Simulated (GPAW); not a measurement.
The system is HfB.

```
CELL_PARAMETERS angstrom
0.00000 2.31000 2.31000
2.31000 0.00000 2.31000
2.31000 2.31000 0.00000
ATOMIC_POSITIONS crystal
Hf 0.50000 0.50000 0.50000
B 0.00000 0.00000 0.00000
```

| Property | Result |
| --- | --- |
| Program | GPAW 26.7.0 |
| Task | relaxation of cell and atoms |
| Functional | BLYP |
| Dispersion | D4 |
| Potentials or basis | PAW data sets generated in the run's folder for this functional |
| Cutoff | 800 eV |
| Basis | pw |
| k mesh | 10 × 10 × 10 |
| Occupations | fermi-dirac, width 0.05 eV |
| Spin | no spin polarisation |

At the start: pressure 28.6 GPa; volume 12.33 Å³/atom.

**Question.** Where does the relaxation end?

**Answer.** Over 4 steps the energy falls by 138.5 meV/atom and the volume is 14.03 Å³/atom (+13.8 %); space group Fm-3m (No. 225, to 0.05 Å).

The path:
| step | energy change (eV) | largest force (eV/Å) | pressure (GPa) | volume (Å³) |
| --- | --- | --- | --- | --- |
| 1 | 0.0000 | 0.0000 | 28.62 | 24.65 |
| 2 | -0.1671 | 0.0000 | 16.63 | 25.84 |
| 3 | -0.2756 | 0.0000 | 1.59 | 27.82 |
| 4 | -0.2770 | 0.0000 | 0.11 | 28.05 |

Final structure:
```yaml
crystal:
  lattice:
    - [-0.00001, 2.41167, 2.41167]
    - [2.41167, -0.00001, 2.41167]
    - [2.41167, 2.41167, -0.00001]
  atoms:
    - { symbol: Hf, position: [0.50000, 0.50000, 0.50000] }
    - { symbol: B, position: [0.00000, 0.00000, 0.00000] }
```

Caveat: the real-space grid changes only in steps as the cell moves; pairwise dispersion overbinds metals, which lowers pressure and volume.

Run time: the BLYP+D4 cell relaxation behind this (2 atoms in its input) needed 2.4 min on one thread of Arm Neoverse V2. The host was shared with other jobs, which can slow a run.
